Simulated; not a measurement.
# Al2O3 (P-6m2): calculation of the dielectric tensor and Born charges, by script

How polarisable is Al2O3 (P-6m2), and how large are its Born charges? Wanted for Al2O3 (P-6m2): a calculation of the dielectric tensor and Born charges.

All numbers are computed with an electronic-structure code through its Python package. Level of theory: DFT PBEsol, plane waves, PAW.

**1. The structure**

It takes space group P-6m2 (No. 187, hexagonal). Conventional cell: a = 2.884 Å, b = 2.884 Å, c = 9.337 Å, α = 90.00°, β = 90.00°, γ = 120.00°. Al (site symmetry 3m) is surrounded by 6 O at 1.80 to 2.18 Å. O (site symmetry 3m) is surrounded by 3 Al at 1.80 Å. O (site symmetry -6m2) has 6 Al at 2.18 Å as nearest neighbours.

No structure file is read: the coordinates are typed or built in the script.

**2. The script**

The input, eps_al2o3.py:

```python
"""Response of Al2O3 to an electric field."""

import dft
import numpy as np

XC = "PBEsol"
MESH = (12, 12, 2)
TOLERANCE = 1e-10
SMEARING = "fixed"


def main() -> None:
    structure = (
        dft.Lattice.from_parameters(2.88432495, 2.88432495, 9.33675446, alpha=90, beta=90, gamma=120)
        .space_group(187)
        .atom("Al", (0.0, 0.0, 0.14999233))
        .atom("O", (1 / 3, 2 / 3, 0.22231692))
        .atom("O", (2 / 3, 1 / 3, 0.0))
    )

    # an insulator: whole occupations
    calculation = (
        structure.calculation()
        .functional(XC)
        .basis(38 * dft.Ry)
        .kpoints(*MESH)
        .scf(tolerance=TOLERANCE)
        .occupations(SMEARING)
        .dielectric()
    )
    res = calculation.run(threads=1, pin="off")
    response = res.dielectric
    eps = np.asarray(response.eps_inf)

    print(f"mean eps_inf {np.trace(eps) / 3:.3f}, fraction of exact exchange 1/eps = {3 / np.trace(eps):.3f}")
    print(np.array2string(eps, precision=3, suppress_small=True))
    for site, z in zip(res.lattice.sites, response.zstar_e):
        print(f"{site.symbol:2s} Z* trace/3 = {np.trace(z) / 3:+.3f} e")
    print(f"charge neutrality missed by {response.zstar_sum_residual_pre_e:.4f} e before the sum rule")


if __name__ == "__main__":
    main()
```

**3. The calls as engine input**

The engine receives this input:

```yaml
crystal:
  lattice:
    a: 2.88432495
    b: 2.88432495
    c: 9.33675446
    alpha: 90.0
    beta: 90.0
    gamma: 120.0
  space_group: 187
  atoms:
    - { symbol: Al, position: [0.0, 0.0, 0.14999233] }
    - { symbol: O, position: [0.3333333333333333, 0.6666666666666666, 0.22231692] }
    - { symbol: O, position: [0.6666666666666666, 0.3333333333333333, 0.0] }
basis:
  ecutwfc: 517.016338673772
kpoints:
  mp_grid:
    grid: [12, 12, 2]
hamiltonian:
  xc: pbesol
scf:
  convergence:
    dr2_threshold: 1.0e-10
  occupations:
    method: fixed
dielectric: {}
```

**4. Launch**

Launch:

```bash
> python eps_al2o3.py
```

Output:

```text
mean eps_inf 2.462, fraction of exact exchange 1/eps = 0.406
[[ 2.719  0.    -0.   ]
 [ 0.     2.719  0.   ]
 [-0.     0.     1.948]]
Al Z* trace/3 = +2.533 e
Al Z* trace/3 = +2.533 e
O  Z* trace/3 = -1.584 e
O  Z* trace/3 = -1.584 e
O  Z* trace/3 = -1.898 e
charge neutrality missed by 0.0008 e before the sum rule
```

Wall time 99 s (1 thread of Arm Neoverse V2, shared host); peak memory 0.84 GiB.

**5. What the engine kept of the run**

From the engine's report, whether the script printed it or not:

| item | value |
| --- | --- |
| SCF cycles in all | 15 |
| k-points solved | 86 |
| plane waves | 1811 |
| bands | 17 |
| valence electrons | 24 |
| free energy (eV) | -2738.26330 |
| Fermi level (eV) | 1.819 |
| lowest empty less highest filled level on the mesh, by band count (eV) | 4.758 |

**6. Dielectric tensor and Born charges**

Electronic dielectric tensor:

```
2.719 0.000 0.000
0.000 2.719 0.000
0.000 0.000 1.948
```

| atom | Z*xx | Z*yy | Z*zz |
| --- | --- | --- | --- |
| Al1 | 3.046 | 3.046 | 1.508 |
| Al2 | 3.046 | 3.046 | 1.508 |
| O3 | -1.925 | -1.925 | -0.903 |
| O4 | -1.925 | -1.925 | -0.903 |
| O5 | -2.243 | -2.243 | -1.208 |

**7. What came out**

| quantity | value |
| --- | --- |
| free energy | -2738.2633 eV (-547.6527 eV/atom) |
| gap on the mesh | 4.76 eV |
| electronic dielectric constant | 1.95 to 2.72 |
| largest mean Born charge | +2.53 e on Al |

In words: The mean electronic dielectric constant of 2.46 means a refractive index near 1.57 below the gap, with birefringence. The ions' share of the static constant isn't in it. On the mesh the gap is 4.76 eV; the true edges may lie between its points. Gaps at this rung are as a rule too small against experiment. Notes:
- The Fermi level of a run with fixed occupations marks the highest occupied state on its mesh, not mid-gap.
- Averages over directions belong to no single polarisation, least of all in layered crystals.
- Pressure is positive in compression.
- This cell is a computed structure, which may not be the phase found in nature.
- This is the electronic (clamped-ion) response; a semilocal gap that is too small tends to raise it. 
